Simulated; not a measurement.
# C₂H₆GaNSi: trial inputs and their diagnosis

3 inputs were typed for C₂H₆GaNSi. Each is run as it stands; the log then has to tell whether the result can be used.

Computed with an electronic-structure code, Gaussian basis. Level: the settings change from run to run.

### Step 1. The geometry

The structure was relaxed beforehand with PBE0-D4 in a triple-zeta def2 set.

11 atoms, charge 0, spin multiplicity 1.

Atoms are counted from 1 here; the program's logs count them from 0.

Bond lengths: C1–N2 1.439 Å, C1–H6 1.093 Å, C1–H7 1.093 Å, C1–H8 1.100 Å, N2–C3 1.250 Å, C3–Si4 1.883 Å, C3–Ga5 2.056 Å, Si4–Ga5 2.364 Å, Si4–H9 1.499 Å, Si4–H10 1.493 Å, Ga5–H11 1.568 Å. Angles: N2–C1–H6 108.8°, N2–C1–H7 109.3°, N2–C1–H8 112.4°, H6–C1–H7 106.9°, H6–C1–H8 109.6°, H7–C1–H8 109.7°, C1–N2–C3 121.2°, N2–C3–Si4 141.5°, N2–C3–Ga5 134.8°, Si4–C3–Ga5 73.6°, C3–Si4–Ga5 56.5°, C3–Si4–H9 127.7°, C3–Si4–H10 100.7°, Ga5–Si4–H9 146.6°, Ga5–Si4–H10 100.8°, H9–Si4–H10 109.5°, C3–Ga5–Si4 49.8°, C3–Ga5–H11 145.7° and more.

### Step 2. Input 1

in.yaml

```yaml
crystal:
  periodic: [false, false, false]
  atoms:
    - {symbol: C, position_ang: [0.392505, 1.916395, 0.588506]}
    - {symbol: N, position_ang: [0.871264, 0.559221, 0.595318]}
    - {symbol: C, position_ang: [0.339600, -0.318935, -0.118330]}
    - {symbol: Si, position_ang: [0.362312, -2.175458, -0.433563]}
    - {symbol: Ga, position_ang: [-1.596210, -0.857388, -0.552555]}
    - {symbol: H, position_ang: [1.206029, 2.575060, 0.272236]}
    - {symbol: H, position_ang: [0.124383, 2.209955, 1.606930]}
    - {symbol: H, position_ang: [-0.472319, 2.052422, -0.077234]}
    - {symbol: H, position_ang: [1.121657, -3.225015, 0.321530]}
    - {symbol: H, position_ang: [0.764428, -2.208039, -1.871406]}
    - {symbol: H, position_ang: [-3.113658, -0.528197, -0.331422]}
basis:
  gaussian: {orbitals: 6-31G, nuclear_model: gaussian}
total_charge: 1
magnetization: {spin_polarized: true, initial_magnetization: 1}
hamiltonian: {xc: {name: PBE0}, dispersion: rvv10}
accuracy: high
output: {forces: true}
```

The run is started by

```bash
$ dft run in.yaml --threads 4 --pin off --events-out ev --progress --plain --max-ram 10444MiB
```

The log of the run:

```text
Error: inconsistent input (hamiltonian.dispersion, hamiltonian.xc): `dispersion: rvv10` has no transferable b for PBE exchange — Sabatini et al. (2013) fitted b=6.3 to rPW86, and the PBE refits of Peng & Perdew (2017) are task-dependent (b=6.6 S22 / b=10.0 layered). Use `xc: {exchange: rpw86, correlation: pbe}` for the original rVV10 or `xc: r2scan` for the r²SCAN+rVV10 pairing
```

It took 0.05 s on 4 threads of AMD EPYC 7B13, shared host.

**Diagnosis.** Refused before any calculation. The dispersion term doesn't go with the functional. It also asks for charge 1 and multiplicity 2, another species or state than the molecule above. Cure: leave the dispersion key out, or pick one that has parameters for this functional, and set charge and spin to those of the species named.

### Step 3. Input 2

in.yaml

```yaml
crystal:
  periodic: [false, false, false]
  atoms:
    - {symbol: C, position_ang: [0.392505, 1.916395, 0.588506]}
    - {symbol: N, position_ang: [0.871264, 0.559221, 0.595318]}
    - {symbol: C, position_ang: [0.339600, -0.318935, -0.118330]}
    - {symbol: Si, position_ang: [0.362312, -2.175458, -0.433563]}
    - {symbol: Ga, position_ang: [-1.596210, -0.857388, -0.552555]}
    - {symbol: H, position_ang: [1.206029, 2.575060, 0.272236]}
    - {symbol: H, position_ang: [0.124383, 2.209955, 1.606930]}
    - {symbol: H, position_ang: [-0.472319, 2.052422, -0.077234]}
    - {symbol: H, position_ang: [1.121657, -3.225015, 0.321530]}
    - {symbol: H, position_ang: [0.764428, -2.208039, -1.871406]}
    - {symbol: H, position_ang: [-3.113658, -0.528197, -0.331422]}
basis:
  gaussian: {orbitals: def2-TZVPP, final_grid: {core_spheres: 5, valence_spheres: 4, degree: 11}, point_charges: [{charge: 1.00, position_ang: [4.229, -0.542, 0.028]}]}
magnetization: {spin_polarized: true, initial_magnetization: 1}
hamiltonian: {xc: {name: PBE-QIDH}}
```

Same command.

The log of the run:

```text
Error: a molecule whose nuclei and cores have a total charge of 70 cannot have a net charge of 0 together with 1 unpaired electrons
```

Run time: 0.05 s. Hardware: 4 threads of AMD EPYC 7B13, shared host.

What is wrong: Refused before any calculation. The number of unpaired electrons doesn't fit the electron count. 

### Step 4. Input 3

in.yaml

```yaml
crystal:
  periodic: [false, false, false]
  atoms:
    - {symbol: C, position_ang: [0.392505, 1.916395, 0.588506]}
    - {symbol: N, position_ang: [0.871264, 0.559221, 0.595318]}
    - {symbol: C, position_ang: [0.339600, -0.318935, -0.118330]}
    - {symbol: Si, position_ang: [0.362312, -2.175458, -0.433563]}
    - {symbol: Ga, position_ang: [-1.596210, -0.857388, -0.552555]}
    - {symbol: H, position_ang: [1.206029, 2.575060, 0.272236]}
    - {symbol: H, position_ang: [0.124383, 2.209955, 1.606930]}
    - {symbol: H, position_ang: [-0.472319, 2.052422, -0.077234]}
    - {symbol: H, position_ang: [1.121657, -3.225015, 0.321530]}
    - {symbol: H, position_ang: [0.764428, -2.208039, -1.871406]}
    - {symbol: H, position_ang: [-3.113658, -0.528197, -0.331422]}
basis:
  gaussian: {orbitals: "6-311G**", final_grid: {core_spheres: 8, valence_spheres: 7, degree: 23}}
hamiltonian: {xc: {name: PBE-QIDH}}
scf: {lower_state_search: light}
output: {forces: true}
```

Launched as before.

The log of the run:

```text
Error: <dir> can't be read: No such file or directory (os error 2)
```

Run time: 0.05 s. Hardware: 4 threads of AMD EPYC 7B13, shared host.

Diagnosis: The program refused the input before any cycle. Its message: «<dir> can't be read: No such file or directory (os error 2)» The program finds no basis under the name given. Fix: name a listed orbital basis.

### Step 5. How the tries ended

| input | level | ended | cause | time |
| --- | --- | --- | --- | --- |
| 1 | PBE0/6-31G | refused | the dispersion term doesn't go with the functional | 0.05 s |
| 2 | PBE-QIDH/def2-TZVPP | refused | the number of unpaired electrons doesn't fit the electron count | 0.05 s |
| 3 | PBE-QIDH/6-311G** | refused | the program finds no basis under the name given | 0.05 s |

In words: 3 refused. A refusal costs next to no computing time.
